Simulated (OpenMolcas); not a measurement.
# Au⁶⁺ among point charges: CASSCF and CASPT2 levels and susceptibility, part 2 of 2

How does a field of 4 point charges split the states of Au⁶⁺, and what χT follows?

OpenMolcas 26.06; ANO-RCC-VDZP, DKH2, active space 5 electrons in 5 orbitals (5d), orbitals: per spin and parity. Surroundings: 4 point charges of -2.5 e arranged as a square (D4h), 2.18 Å from the ion. The steps go on from the part before.

### Step 7. CASPT2: IPEA 0.25, imaginary shift 0.1 (closed shells correlated: 5s 5p)

Input file a.inp:

```
>>> COPY JOB001 $Project.JobIph
&CASPT2
Multistate=1 1
Frozen=14 16
IPEA=0.25
Imaginary=0.1
MaxIter=60
WThr=0.0 0.3 0.05
PrWF=0.5
NoMix
>>> COPY JOB002 $Project.JobIph
&CASPT2
Multistate=24 1 2 3 4 5 6 7 8 9 10 11 12 13 14 15 16 17 18 19 20 21 22
23 24
NoMult
Frozen=14 16
IPEA=0.25
Imaginary=0.1
MaxIter=60
WThr=0.0 0.3 0.05
PrWF=0.5
NoMix
>>> COPY JOB003 $Project.JobIph
&CASPT2
Multistate=75 1 2 3 4 5 6 7 8 9 10 11 12 13 14 15 16 17 18 19 20 21 22
23 24 25 26 27 28 29 30 31 32 33 34 35 36 37 38 39 40 41 42 43 44 45 46
47 48 49 50 51 52 53 54 55 56 57 58 59 60 61 62 63 64 65 66 67 68 69 70
71 72 73 74 75
NoMult
Frozen=14 16
IPEA=0.25
Imaginary=0.1
MaxIter=60
WThr=0.0 0.3 0.05
PrWF=0.5
NoMix
```

Log:

```text
Orbital specifications:
      -----------------------

      Symmetry species                           1   2
                                                ag  au
      Frozen orbitals                           14  16
      Inactive orbitals                          1   3
      Active orbitals                            5   0
      Secondary orbitals                         7  13
      Deleted orbitals                           0   0
      Number of basis functions                 27  32
Type of calculation                        SS-CASPT2
      Fock operator                              state-specific
      IPEA shift                                 0.25
      Real shift                                 0.00
      Imaginary shift                            0.10
      The input orbitals will be transformed to quasi-canonical
Reference energy:      -18999.5165992147
      E2 (Non-variational):      -0.1466220030
      Shift correction:          -0.0000510874
      E2 (Variational):          -0.1466730904
      Total energy:          -18999.6632723051
      Residual norm:              0.0000006944
      Reference weight:           0.97401
      Contributions to the CASPT2 correlation energy
      Active & Virtual Only:         -0.0315633618
      One Inactive Excited:          -0.0778295900
      Two Inactive Excited:          -0.0372290511
::    CASPT2 Root  1     Total energy: -18999.66327231
Orbital specifications:
      -----------------------

      Symmetry species                           1   2
                                                ag  au
      Frozen orbitals                           14  16
      Inactive orbitals                          1   3
      Active orbitals                            5   0
      Secondary orbitals                         7  13
      Deleted orbitals                           0   0
      Number of basis functions                 27  32
Type of calculation                        SS-CASPT2
      Fock operator                              state-specific
      IPEA shift                                 0.25
      Real shift                                 0.00
      Imaginary shift                            0.10
      The input orbitals will be transformed to quasi-canonical
Reference energy:      -18999.4090646121
      E2 (Non-variational):      -0.1556359604
      Shift correction:          -0.0000564348
      E2 (Variational):          -0.1556923951
      Total energy:          -18999.5647570072
      Residual norm:              0.0000002919
      Reference weight:           0.97229
      Contributions to the CASPT2 correlation energy
      Active & Virtual Only:         -0.0361174280
      One Inactive Excited:          -0.0798622387
      Two Inactive Excited:          -0.0396562937
Reference energy:      -18999.4054870793
      E2 (Non-variational):      -0.1546090632
      Shift correction:          -0.0000560202
      E2 (Variational):          -0.1546650834
      Total energy:          -18999.5601521627
      Residual norm:              0.0000002738
      Reference weight:           0.97253
      Contributions to the CASPT2 correlation energy
      Active & Virtual Only:         -0.0355151746
      One Inactive Excited:          -0.0794240320
      Two Inactive Excited:          -0.0396698565
::    CASPT2 Root  1     Total energy: -18999.56475701
::    CASPT2 Root  2     Total energy: -18999.56015216
::    CASPT2 Root  3     Total energy: -18999.56015217
::    CASPT2 Root  4     Total energy: -18999.54883993
::    CASPT2 Root  5     Total energy: -18999.54315073
::    CASPT2 Root  6     Total energy: -18999.54315072
::    CASPT2 Root  7     Total energy: -18999.53418660
::    CASPT2 Root  8     Total energy: -18999.52750420
::    CASPT2 Root  9     Total energy: -18999.52750419
::    CASPT2 Root 10     Total energy: -18999.52479284
::    CASPT2 Root 11     Total energy: -18999.52449710
::    CASPT2 Root 12     Total energy: -18999.51124833
::    CASPT2 Root 13     Total energy: -18999.50973511
::    CASPT2 Root 14     Total energy: -18999.49959789
::    CASPT2 Root 15     Total energy: -18999.49390717
::    CASPT2 Root 16     Total energy: -18999.47663204
::    CASPT2 Root 17     Total energy: -18999.47663204
::    CASPT2 Root 18     Total energy: -18999.43624638
::    CASPT2 Root 19     Total energy: -18999.41349795
::    CASPT2 Root 20     Total energy: -18999.41349794
::    CASPT2 Root 21     Total energy: -18999.39534340
::    CASPT2 Root 22     Total energy: -18999.39534339
::    CASPT2 Root 23     Total energy: -18999.39467437
::    CASPT2 Root 24     Total energy: -18999.37478586
Orbital specifications:
      -----------------------

      Symmetry species                           1   2
                                                ag  au
      Frozen orbitals                           14  16
      Inactive orbitals                          1   3
      Active orbitals                            5   0
      Secondary orbitals                         7  13
      Deleted orbitals                           0   0
      Number of basis functions                 27  32
Type of calculation                        SS-CASPT2
      Fock operator                              state-specific
      IPEA shift                                 0.25
      Real shift                                 0.00
      Imaginary shift                            0.10
      The input orbitals will be transformed to quasi-canonical
Reference energy:      -18999.3350371824
      E2 (Non-variational):      -0.1569954166
      Shift correction:          -0.0000589246
      E2 (Variational):          -0.1570543412
      Total energy:          -18999.4920915236
      Residual norm:              0.0000001616
      Reference weight:           0.97173
      Contributions to the CASPT2 correlation energy
      Active & Virtual Only:         -0.0346570678
      One Inactive Excited:          -0.0862442665
      Two Inactive Excited:          -0.0360940823
Reference energy:      -18999.3344966799
      E2 (Non-variational):      -0.1556630728
      Shift correction:          -0.0000569995
      E2 (Variational):          -0.1557200723
      Total energy:          -18999.4902167522
      Residual norm:              0.0000001738
      Reference weight:           0.97218
      Contributions to the CASPT2 correlation energy
      Active & Virtual Only:         -0.0338658400
      One Inactive Excited:          -0.0860545426
      Two Inactive Excited:          -0.0357426902
::    CASPT2 Root  1     Total energy: -18999.49209152
::    CASPT2 Root  2     Total energy: -18999.49021675
::    CASPT2 Root  3     Total energy: -18999.49021675
::    CASPT2 Root  4     Total energy: -18999.48833052
::    CASPT2 Root  5     Total energy: -18999.48859576
::    CASPT2 Root  6     Total energy: -18999.48496182
::    CASPT2 Root  7     Total energy: -18999.48496182
::    CASPT2 Root  8     Total energy: -18999.48494117
::    CASPT2 Root  9     Total energy: -18999.48099858
::    CASPT2 Root 10     Total energy: -18999.47510109
::    CASPT2 Root 11     Total energy: -18999.47510110
::    CASPT2 Root 12     Total energy: -18999.47373876
::    CASPT2 Root 13     Total energy: -18999.47384631
::    CASPT2 Root 14     Total energy: -18999.47384631
::    CASPT2 Root 15     Total energy: -18999.47254495
::    CASPT2 Root 16     Total energy: -18999.47221295
::    CASPT2 Root 17     Total energy: -18999.47221295
::    CASPT2 Root 18     Total energy: -18999.46575735
::    CASPT2 Root 19     Total energy: -18999.47036983
::    CASPT2 Root 20     Total energy: -18999.46935627
::    CASPT2 Root 21     Total energy: -18999.46396353
::    CASPT2 Root 22     Total energy: -18999.46046486
::    CASPT2 Root 23     Total energy: -18999.45617720
::    CASPT2 Root 24     Total energy: -18999.45619042
::    CASPT2 Root 25     Total energy: -18999.45619042
::    CASPT2 Root 26     Total energy: -18999.45551955
::    CASPT2 Root 27     Total energy: -18999.44856322
::    CASPT2 Root 28     Total energy: -18999.44883472
::    CASPT2 Root 29     Total energy: -18999.44883472
::    CASPT2 Root 30     Total energy: -18999.44321078
```

This run: 8.6 s of run time, 1 thread of Arm Neoverse V1, shared host.

SS-CASPT2: lowest energy less the reference's lowest, -0.1467 hartree; reference weights 0.967 to 0.974.

States without spin-orbit coupling:

| state | degeneracy | E (cm-1) | free-ion L (%) |
| --- | --- | --- | --- |
| 6A1 | 1 | 0 | S (100) |
| 4B1 | 1 | 21622 | G (54) |
| 4E | 2 | 22632 | G (60) |
| 4B2 | 1 | 25115 | G (66) |
| 4E | 2 | 26364 | G (40) |
| 4A2 | 1 | 28331 | G (79) |
| 4E | 2 | 29798 | G (75) |
| 4A1 | 1 | 30393 | G (100) |
| 4A1 | 1 | 30458 | G (100) |
| 4B1 | 1 | 33365 | D (59) |
| 4B2 | 1 | 33698 | D (68) |
| 4A1 | 1 | 35922 | D (100) |
| 4A2 | 1 | 37171 | P (80) |
| 2A1 | 1 | 37570 | I (63) |
| 2E | 2 | 37981 | I (65) |
| 2A2 | 1 | 38337 | I (51) |
| 2B2 | 1 | 38395 | I (68) |
| 2E | 2 | 39135 | I (62) |
| 2A1 | 1 | 39139 | I (55) |
| 2B1 | 1 | 40004 | I (70) |
| 4E | 2 | 40963 | P (52) |
| 2E | 2 | 41299 | I (48) |
| 2E | 2 | 41574 | I (39) |
| 2B2 | 1 | 41598 | I (48) |

With spin-orbit coupling:

```csv
E (cm-1),Degeneracy,Label,2S+1,g
0,2,E1/2,6,1.81 5.46 5.46
740,2,E3/2,6,0.94 0.94 5.36
1740,2,E3/2,6,0.96 0.96 9.31
14340,2,E1/2,4,0.56 3.54 3.54
17060,2,E3/2,4,1.32 1.32 1.79
19490,2,E1/2,4,1.80 3.62 3.62
21820,2,E3/2,4,0.61 3.98 3.98
23360,2,E3/2,4,1.63 3.96 3.96
24800,2,E1/2,4,0.40 0.40 6.69
25040,2,E3/2,4,1.00 1.00 3.58
26810,2,E1/2,4,0.39 1.01 1.01
28270,2,E1/2,4,0.49 0.49 10.34
28600,2,E3/2,4,0.82 3.23 3.23
28700,2,E3/2,4,1.82 1.82 2.47
29990,2,E3/2,4,1.00 1.00 3.84
30040,2,E1/2,4,0.64 1.23 1.23
30650,2,E1/2,4,0.63 0.63 6.30
30870,2,E1/2,4,1.23 4.32 4.32
31620,2,E1/2,4,0.25 3.22 3.22
32770,2,E3/2,4,0.43 0.43 10.01
33300,2,E3/2,4,0.49 0.49 5.42
33570,2,E1/2,4,1.51 1.51 4.70
34570,2,E3/2,4,1.64 1.64 6.99
35220,2,E1/2,4,0.59 0.59 2.05
```

Powder χT (cm³ K/mol): 1.97 at 2 K, 1.98 at 5 K, 2.00 at 10 K, 2.03 at 20 K, 2.12 at 50 K, 2.28 at 100 K, 2.43 at 150 K, 2.58 at 200 K, 2.72 at 250 K, 2.84 at 300 K.

### Step 8. The methods side by side

A. CASSCF
B. SS-CASPT2, IPEA 0.25, imaginary shift 0.1 (closed shells correlated: 5s 5p)

| method | ground state | first gap with spin-orbit (cm-1) | χT at 300 K |
| --- | --- | --- | --- |
| A | 6A1 | 637.8 | 3.03 |
| B | 6A1 | 741.3 | 2.84 |

### Step 9. Summary of results

This closing draws on all 2 parts.

| quantity | value |
| --- | --- |
| method | SS-CASPT2, IPEA 0.25, imaginary shift 0.1 (closed shells correlated: 5s 5p) |
| spin-free ground state | 6A1, 1-fold in its orbital part |
| lowest level | 2-fold E1/2, g = 1.81, 5.46, 5.46 |
| next level | 741.3 cm⁻¹ |
| χT at 300 K | 2.84 cm³ K/mol |
| effective moment at 300 K | 4.76 μB |

Cost by method:

| method | time of its own steps | time with the reference |
| --- | --- | --- |
| A. CASSCF | 24 s | 24 s |
| B. SS-CASPT2, IPEA 0.25, imaginary shift 0.1, +5s 5p | 8.6 s | 33 s |

Times are of one thread on a shared host.

**Reading.** The spin-free ground state (6A1) comes to 100 % from free-ion S terms and keeps the highest spin of the shell. χT at 300 K is 2.84, against 4.39 cm³ K/mol for the spin alone, so spin-orbit coupling lowers it. An active space of the d shell alone favours high spin; real ions in strong fields can be low spin. The field of point charges can differ much from that of real complexes. With metal d orbitals alone active, the gaps between spin states are rough; where two lie within a few thousand cm-1, their order is open. This is an electrostatic model: the charges have no orbitals.
